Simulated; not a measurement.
**The palladium atom (singlet): density functionals in def2-TZVPD**

What do functionals of several rungs give for the palladium atom (singlet)?

The runs use an electronic-structure code, Gaussian basis; def2-TZVPD, all electrons in the functionals, frozen cores in the correlation of double hybrids and RPA.

The runs, in order: SPW92, PBE, BLYP, revPBE, r2SCAN, B97M-V, PBE0, B3LYP, r2SCANh, r2SCAN0, BHLYP, CAM-B3LYP, wB97X-V, wB97M-V, HSE06, B2PLYP, PBE-QIDH, RPA-PBE.

## Step 1: The atom

A free atom, in its lowest state of this spin that the program finds. No spin-orbit coupling is included. Elements past krypton take def2 core potentials.

1 atom, charge 0, spin multiplicity 1.

No dispersion term is added; B97M-V, wB97X-V, wB97M-V hold VV10 nonlocal correlation. B3LYP takes the VWN-RPA correlation. HSE06 is the plane-wave form.

## Step 2: SPW92 (restricted)

Input file in.yaml:

```yaml
crystal:
  periodic: [false, false, false]
  atoms:
    - {symbol: Pd, position_ang: [0.000000, 0.000000, 0.000000]}
basis:
  gaussian: {orbitals: def2-TZVPD}
hamiltonian: {xc: {name: SPW92}}
```

Launch:

```console
$ dft run in.yaml --threads 1 --pin off --events-out ev --progress --plain --max-ram 2393MiB
```

What it wrote:

```text
Functional definition: SPW92
  name "SPW92"
  cite "Dirac, Proc. Camb. Phil. Soc. 26, 376 (1930) doi:10.1017/S0305004100016108"
  cite "Slater, Phys. Rev. 81, 385 (1951) doi:10.1103/PhysRev.81.385"
  cite "Perdew & Wang, Phys. Rev. B 45, 13244 (1992) doi:10.1103/PhysRevB.45.13244"
  exchange = slater_x
  correlation = pw_c
359 factors; their error is unknown
mean field evaluation 1: about -3467.7583 eV, gradient 5.7e1 eV
mean field evaluation 2: about -3177.9757 eV, gradient 2.5e2 eV
mean field evaluation 4: about -3459.6458 eV, gradient 6.8e1 eV
mean field evaluation 8: about -3472.8835 eV, gradient 2.0e-1 eV
mean field evaluation 16: about -3472.8818 eV, gradient 7.1e-5 eV
mean field evaluation 32: about -3469.0673 eV, gradient 1.1e1 eV
mean field evaluation 64: about -3471.8847 eV, gradient 6.6e0 eV
mean field -3472.88178856 eV, -127.6260517259 hartree, gradient 7.0e-5 eV, S^2 0.000000; 6 other end points of the search recorded, 0 dependent functions left out
reference -3472.88180197 eV, -127.6260522187 hartree; 9, 9 occupied and 31, 31 virtual orbitals, 359 factors
Total energy: -3472.88180197 eV, -127.6260522187 hartree
```

Run time: 0.54 s. Hardware: 1 thread of AMD EPYC 9R14, shared host.

## Step 3: PBE (restricted)

in.yaml, as its differences from that of step 2:

```diff
@@ -6,2 +6,3 @@
   gaussian: {orbitals: def2-TZVPD}
-hamiltonian: {xc: {name: SPW92}}
+hamiltonian: {xc: {name: PBE}}
+output: {orbitals: {seedname: orbitals}}
```

Same command.

What it wrote:

```text
Functional definition: PBE
  name "PBE"
  cite "Perdew, Burke & Ernzerhof, Phys. Rev. Lett. 77, 3865 (1996) doi:10.1103/PhysRevLett.77.3865"
  parent pbe
  parameter kappa = 0.804
  parameter beta = 0.06672455060314922
  exchange = pbe_x(kappa = kappa, mu = beta*pi^2/3)
  correlation = pbe_c(beta = beta)
359 factors; their error is unknown
mean field evaluation 1: about -3473.6145 eV, gradient 6.3e1 eV
mean field evaluation 2: about -3170.0224 eV, gradient 2.6e2 eV
mean field evaluation 4: about -3465.8775 eV, gradient 7.0e1 eV
mean field evaluation 8: about -3479.8131 eV, gradient 1.7e-1 eV
mean field evaluation 16: about -3468.8996 eV, gradient 5.7e1 eV
mean field evaluation 32: about -3474.2606 eV, gradient 1.1e-1 eV
mean field evaluation 64: about -3479.6276 eV, gradient 5.4e0 eV
mean field -3479.81128605 eV, -127.8807060616 hartree, gradient 5.4e-5 eV, S^2 0.000000; 5 other end points of the search recorded, 0 dependent functions left out
reference -3479.81130040 eV, -127.8807065888 hartree; 9, 9 occupied and 31, 31 virtual orbitals, 359 factors
Total energy: -3479.81130040 eV, -127.8807065888 hartree
```

Run time: 0.87 s. Hardware: 1 thread of AMD EPYC 9R14, shared host.

## Step 4: BLYP (restricted)

Input file in.yaml:

```yaml
crystal:
  periodic: [false, false, false]
  atoms:
    - {symbol: Pd, position_ang: [0.000000, 0.000000, 0.000000]}
basis:
  gaussian: {orbitals: def2-TZVPD}
hamiltonian: {xc: {name: BLYP}}
```

The command is unchanged.

What it wrote, cut to the lines that bear on the results:

```text
Functional definition: BLYP
  name "BLYP"
  cite "Becke, Phys. Rev. A 38, 3098 (1988) doi:10.1103/PhysRevA.38.3098"
  cite "Lee, Yang & Parr, Phys. Rev. B 37, 785 (1988) doi:10.1103/PhysRevB.37.785"
[...]
359 factors; their error is unknown
[...]
mean field -3478.71560612 eV, -127.8404405669 hartree, gradient 1.7e-5 eV, S^2 0.000000; 6 other end points of the search recorded, 0 dependent functions left out
reference -3478.71576983 eV, -127.8404465832 hartree; 9, 9 occupied and 31, 31 virtual orbitals, 359 factors
Total energy: -3478.71576983 eV, -127.8404465832 hartree
```

It took 1.1 s on 1 thread of AMD EPYC 9R14, shared host.

## Step 5: revPBE (restricted)

in.yaml, as its differences from that of step 4:

```diff
@@ -6,2 +6,2 @@
   gaussian: {orbitals: def2-TZVPD}
-hamiltonian: {xc: {name: BLYP}}
+hamiltonian: {xc: {name: revPBE}}
```

The command is unchanged.

What it wrote:

```text
Functional definition: revPBE
  name "revPBE"
  cite "Zhang & Yang, Phys. Rev. Lett. 80, 890 (1998) doi:10.1103/PhysRevLett.80.890"
  cite "Perdew, Burke & Ernzerhof, Phys. Rev. Lett. 77, 3865 (1996) doi:10.1103/PhysRevLett.77.3865"
  parameter kappa = 1.245
  parameter beta = 0.06672455060314922
  exchange = pbe_x(kappa = kappa, mu = beta*pi^2/3)
  correlation = pbe_c(beta = beta)
359 factors; their error is unknown
mean field evaluation 1: about -3474.7782 eV, gradient 6.4e1 eV
mean field evaluation 2: about -3166.5922 eV, gradient 2.6e2 eV
mean field evaluation 4: about -3466.8811 eV, gradient 7.1e1 eV
mean field evaluation 8: about -3481.1171 eV, gradient 1.3e-1 eV
mean field evaluation 16: about -3470.0850 eV, gradient 5.7e1 eV
mean field evaluation 32: about -3475.5247 eV, gradient 1.4e-5 eV
mean field -3481.11533744 eV, -127.9286290663 hartree, gradient 3.0e-5 eV, S^2 0.000000; 4 other end points of the search recorded, 0 dependent functions left out
reference -3481.11535537 eV, -127.9286297249 hartree; 9, 9 occupied and 31, 31 virtual orbitals, 359 factors
Total energy: -3481.11535537 eV, -127.9286297249 hartree
```

Wall time 0.78 s (1 thread of AMD EPYC 9R14, shared host).

## Step 6: r2SCAN (restricted)

in.yaml, as its differences from that of step 5:

```diff
@@ -6,2 +6,2 @@
   gaussian: {orbitals: def2-TZVPD}
-hamiltonian: {xc: {name: revPBE}}
+hamiltonian: {xc: {name: r2SCAN}}
```

The command is unchanged.

What it wrote:

```text
Functional definition: r2SCAN
  name "r2SCAN"
  cite "Furness, Kaplan, Ning, Perdew & Sun, J. Phys. Chem. Lett. 11, 8208 (2020) doi:10.1021/acs.jpclett.0c02405"
  cite "Furness, Kaplan, Ning, Perdew & Sun, J. Phys. Chem. Lett. 11, 9248 (2020) doi:10.1021/acs.jpclett.0c03077"
  parent r2scan
  parameter k0 = 0.174
  parameter k1 = 0.065
  parameter a1 = 4.9479
  exchange = r2scan_x(k0 = k0, k1 = k1, a1 = a1)
  correlation = r2scan_c
359 factors; their error is unknown
mean field evaluation 1: about -3473.9375 eV, gradient 6.4e1 eV
mean field evaluation 2: about -3170.1127 eV, gradient 2.6e2 eV
mean field evaluation 4: about -3479.8155 eV, gradient 1.6e1 eV
mean field evaluation 8: about -3480.2019 eV, gradient 8.6e-2 eV
mean field evaluation 16: about -3476.3506 eV, gradient 1.0e1 eV
mean field evaluation 32: about -3475.4472 eV, gradient 6.8e0 eV
mean field -3480.20190202 eV, -127.8950609335 hartree, gradient 3.5e-5 eV, S^2 0.000000; 4 other end points of the search recorded, 0 dependent functions left out
reference -3480.20190636 eV, -127.8950610933 hartree; 9, 9 occupied and 31, 31 virtual orbitals, 359 factors
Total energy: -3480.20190636 eV, -127.8950610933 hartree
```

Run time: 1.5 s. Hardware: 1 thread of AMD EPYC 9R14, shared host.

## Step 7: B97M-V (restricted)

in.yaml, as its differences from that of step 6:

```diff
@@ -6,2 +6,2 @@
   gaussian: {orbitals: def2-TZVPD}
-hamiltonian: {xc: {name: r2SCAN}}
+hamiltonian: {xc: {name: B97M-V}}
```

Same command.

What it wrote, cut to the lines that bear on the results:

```text
Functional definition: B97M-V
  name "B97M-V"
  cite "Mardirossian & Head-Gordon, J. Chem. Phys. 142, 074111 (2015) doi:10.1063/1.4907719"
  cite "Becke, J. Chem. Phys. 107, 8554 (1997) doi:10.1063/1.475007"
  cite "Vydrov & Van Voorhis, J. Chem. Phys. 133, 244103 (2010) doi:10.1063/1.3521275"
  # Of w^i u^j: cxij and so on, Table III.
[...]
  gx(w, u) = cx00 + cx01*u + cx02*u^2 + (cx10 + cx11*u)*w
  gss(w, u) = css00 + css02*u^2 + css10*w + (css32*w^3 + css42*w^4)*u^2
  gos(w, u) = cos00 + cos01*u + cos03*u^3 + cos10*w + cos32*w^3*u^2
[...]
      + integral(e_c_pw_mod_opposite_spin*gos(b97_w_opposite, b97_u_opposite)) + vv10(b, c)
359 factors; their error is unknown
[...]
mean field -3478.83186321 eV, -127.8447129360 hartree, gradient 2.8e-5 eV, S^2 0.000000; 4 other end points of the search recorded, 0 dependent functions left out
reference -3478.83188686 eV, -127.8447138053 hartree; 9, 9 occupied and 31, 31 virtual orbitals, 359 factors
Total energy: -3478.83188686 eV, -127.8447138053 hartree
```

Run time: 2.5 s. Hardware: 1 thread of AMD EPYC 9R14, shared host.

## Step 8: PBE0 (restricted)

in.yaml, as its differences from that of step 7:

```diff
@@ -6,2 +6,3 @@
   gaussian: {orbitals: def2-TZVPD}
-hamiltonian: {xc: {name: B97M-V}}
+hamiltonian: {xc: {name: PBE0}}
+output: {orbitals: {seedname: orbitals}}
```

Same command.

What it wrote:

```text
Functional definition: PBE0
  name "PBE0"
  cite "Adamo & Barone, J. Chem. Phys. 110, 6158 (1999) doi:10.1063/1.478522"
  cite "Perdew, Burke & Ernzerhof, Phys. Rev. Lett. 77, 3865 (1996) doi:10.1103/PhysRevLett.77.3865"
  parent pbe
  parameter a = 0.25
  parameter kappa = 0.804
  parameter beta = 0.06672455060314922
  exchange = (1 - a)*pbe_x(kappa = kappa, mu = beta*pi^2/3) + a*exact_x
  correlation = pbe_c(beta = beta)
405 factors; their error is unknown
mean field evaluation 1: about -3473.2888 eV, gradient 6.2e1 eV
mean field evaluation 2: about -3169.3968 eV, gradient 2.5e2 eV
mean field evaluation 4: about -3478.9055 eV, gradient 1.2e1 eV
mean field evaluation 8: about -3479.1734 eV, gradient 1.8e-1 eV
mean field -3479.17343798 eV, -127.8572655775 hartree, gradient 6.2e-5 eV, S^2 0.000000; 0 other end points of the search recorded, 0 dependent functions left out
reference -3479.17344906 eV, -127.8572659843 hartree; 9, 9 occupied and 31, 31 virtual orbitals, 405 factors
Total energy: -3479.17344906 eV, -127.8572659843 hartree
```

Wall time 0.33 s (1 thread of AMD EPYC 9R14, shared host).

## Step 9: B3LYP (restricted)

Input file in.yaml:

```yaml
crystal:
  periodic: [false, false, false]
  atoms:
    - {symbol: Pd, position_ang: [0.000000, 0.000000, 0.000000]}
basis:
  gaussian: {orbitals: def2-TZVPD}
hamiltonian: {xc: {name: B3LYP}}
```

Same command.

What it wrote:

```text
Functional definition: B3LYP
  name "B3LYP"
  cite "Stephens, Devlin, Chabalowski & Frisch, J. Phys. Chem. 98, 11623 (1994) doi:10.1021/j100096a001"
  cite "Becke, Phys. Rev. A 38, 3098 (1988) doi:10.1103/PhysRevA.38.3098"
  cite "Lee, Yang & Parr, Phys. Rev. B 37, 785 (1988) doi:10.1103/PhysRevB.37.785"
  cite "Vosko, Wilk & Nusair, Can. J. Phys. 58, 1200 (1980) doi:10.1139/p80-159"
  parameter a0 = 0.2
  parameter ax = 0.72
  parameter ac = 0.81
  exchange = (1 - a0 - ax)*slater_x + ax*b88_x + a0*exact_x
  correlation = (1 - ac)*vwn_rpa_c + ac*lyp_c
359 factors; their error is unknown
mean field evaluation 1: about -3474.7067 eV, gradient 6.2e1 eV
mean field evaluation 2: about -3173.2414 eV, gradient 2.5e2 eV
mean field evaluation 4: about -3480.4950 eV, gradient 1.2e1 eV
mean field evaluation 8: about -3480.7722 eV, gradient 1.6e-1 eV
mean field -3480.77218059 eV, -127.9160182845 hartree, gradient 4.6e-5 eV, S^2 0.000000; 0 other end points of the search recorded, 0 dependent functions left out
reference -3480.77230164 eV, -127.9160227331 hartree; 9, 9 occupied and 31, 31 virtual orbitals, 359 factors
Total energy: -3480.77230164 eV, -127.9160227331 hartree
```

It took 0.39 s on 1 thread of AMD EPYC 9R14, shared host.

## Step 10: r2SCANh (restricted)

in.yaml, as its differences from that of step 9:

```diff
@@ -6,2 +6,2 @@
   gaussian: {orbitals: def2-TZVPD}
-hamiltonian: {xc: {name: B3LYP}}
+hamiltonian: {xc: {name: r2SCANh}}
```

Same command.

What it wrote, cut to the lines that bear on the results:

```text
Functional definition: r2SCANh
  name "r2SCANh"
  cite "Bursch, Neugebauer, Ehlert & Grimme, J. Chem. Phys. 156, 134105 (2022) doi:10.1063/5.0086040"
  cite "Furness, Kaplan, Ning, Perdew & Sun, J. Phys. Chem. Lett. 11, 8208 (2020) doi:10.1021/acs.jpclett.0c02405"
  cite "Furness, Kaplan, Ning, Perdew & Sun, J. Phys. Chem. Lett. 11, 9248 (2020) doi:10.1021/acs.jpclett.0c03077"
  parent r2scan
[...]
359 factors; their error is unknown
[...]
mean field -3479.78853035 eV, -127.8798698049 hartree, gradient 9.3e-6 eV, S^2 0.000000; 0 other end points of the search recorded, 0 dependent functions left out
reference -3479.78853434 eV, -127.8798699517 hartree; 9, 9 occupied and 31, 31 virtual orbitals, 359 factors
Total energy: -3479.78853434 eV, -127.8798699517 hartree
```

Run time: 0.63 s. Hardware: 1 thread of AMD EPYC 9R14, shared host.

(Continued in part 2 of 2.)
